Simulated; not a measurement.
# Cu3Pt (111): surface energy and levels

The task, for Cu3Pt: compute energy, relaxation and work function or band edges of the (111) face.

Program: an electronic-structure code. Level of theory: DFT PBE, scalar-relativistic, plane waves, PAW. These are calculated values, not measurements.

1 further run of the same task is left out (set aside as unsound or not needed).

## (1) Starting point

Symmetry: Pm-3m, No. 221, cubic system. The conventional cell has a = 3.727 Å, b = 3.727 Å, c = 3.727 Å, α = 90.00°, β = 90.00°, γ = 90.00°. Cu (site symmetry 4/mmm) is surrounded by 8 Cu at 2.64 Å and 4 Pt at 2.64 Å. Pt (site symmetry m-3m) is surrounded by 12 Cu at 2.64 Å.

As a file:

```xyz
4
Lattice="3.7271 0.0000 0.0000 0.0000 3.7271 0.0000 0.0000 0.0000 3.7271" Properties=species:S:1:pos:R:3 pbc="T T T"
Cu    0.0000    1.8635    1.8635
Cu    1.8635    0.0000    1.8635
Cu    1.8635    1.8635    0.0000
Pt    0.0000    0.0000    0.0000
```

It is the result of an earlier relaxation at this level (volume 12.94 Å³/atom; gap on the mesh: none (metal)).

## (2) The bulk in the cell of the plane

input.yaml

```yaml
crystal:
  lattice:
    - [5.2708773131, 0.0, 0.0]
    - [-2.6354386566, 4.5647136534, 0.0]
    - [2.6354386566, 1.5215712178, 2.1518266523]
  atoms:
    - { symbol: Cu, position: [0.5, 0.5, 0.0] }
    - { symbol: Cu, position: [0.5, 0.0, 0.0] }
    - { symbol: Cu, position: [0.0, 0.5, 0.0] }
    - { symbol: Pt, position: [0.0, 0.0, 0.0] }
basis:
  ecutwfc: 420
kpoints:
  mp_grid: { grid: [9, 9, 16] }
hamiltonian:
  xc: pbe
scf:
  occupations: { method: gaussian, width: 0.1 }
output:
  forces: true
  stress: true
  eigenvalues: true
```

On the command line:

```
dft run input.yaml --threads 2 --pin off --max-ram 5120MiB --backend cpu --events-out ev --progress --plain --runs-dir out
```

Log (excerpt; [...] marks lines left out):

```text
Warning: crystal.symmetry: narrowed to the stabiliser of the k-point mesh — unitary ops 48 → 4; excluded 44 operations that carry a point of the 9×9×16 mesh (shift [0, 0, 0]) off the mesh (the run samples exactly the mesh kpoints.mp_grid names, as under crystal.symmetry.detect: false, and [...]
Warning: RAYON_NUM_THREADS=2 ignored (pool sized by the plan → 2); use --threads N
[...]
Pseudopotentials: kind: paw
Pseudopotential: Cu, paw, valence charge 19, recommended cutoff 420 eV (normal), Cu.paw
Pseudopotential: Pt, paw, valence charge 18, recommended cutoff 420 eV (normal), Pt.paw
Functional definition: PBE
[...]
Crystal: 4 atoms, lattice volume = 51.773 Å³
Basis set: ecut = 420 eV, 1021 PW (Γ), FFT grids on a1+a2−a3, −a1+a3, a3, exchange–correlation on 50×50×50 points (8 copies of the dense FFT grid, shifted against one another)
[...]
SCF iter   6: F=-32399.087031 eV  HF=-32399.087031 eV  |F-HF|=3.32e-8  |Δ(HF+E_count)|=   6.86e-8  Δρ=1.40e-5  dr2=7.35e-8  ethr=1.33e-10  ⟨swp⟩=6.7  Hψ=74961  notcnv=0
[...]
SCF converged after 6 iterations
Free energy (F): -32399.087031 eV
[...]
E sigma→0 (E₀):  -32399.083045 eV
Entropy (-TS):   -0.007971 eV (-1.993 meV/atom)
Fermi energy:    17.801882 eV
[...]
--- Forces (eV/Å), atoms counted from 1 ---
  atom   1  Cu     0.00000000     0.00000000    -0.00000000
  atom   2  Cu     0.00000000     0.00000000     0.00000000
  atom   3  Cu     0.00000000     0.00000000    -0.00000000
  atom   4  Pt    -0.00000000     0.00000000     0.00000000
[...]
--- Stress (GPa, compression-positive) ---
        0.070383      -0.007169      -0.063222
       -0.007169       0.078661      -0.036501
       -0.063222      -0.036501       0.050997
  P = ⅓ Tr σ = 0.0667 GPa (0.667 kbar)
--- Band table (eV; the first three rows and the last of 365) ---
[...]
```

Wall time 25 s (2 threads of Intel Xeon at 2.70GHz, shared host); peak memory 0.83 GiB.

Bulk reference and slab share their plane, in-plane mesh and smearing. Its energy with the smearing taken to zero: -8099.7708 eV/atom.

## (3) The (111) slab

Miller indices refer to the conventional cell of the relaxed bulk, Pm-3m (No. 221): a = 3.727 Å, b = 3.727 Å, c = 3.727 Å, α = 90.00°, β = 90.00°, γ = 90.00°.

The slab is a (111) slab, 4.3 Å thick as cut, with 15 Å of vacuum; its outer planes are Cu3Pt (top) and Cu3Pt (bottom).

The slab as cut. Its planes from the bottom up:

```tsv
plane	atoms per cell	height over the lowest (Å)
1	Cu3Pt	0.00
2	Cu3Pt	2.15
3	Cu3Pt	4.30
```

(Part 1 of 3 ends here.)
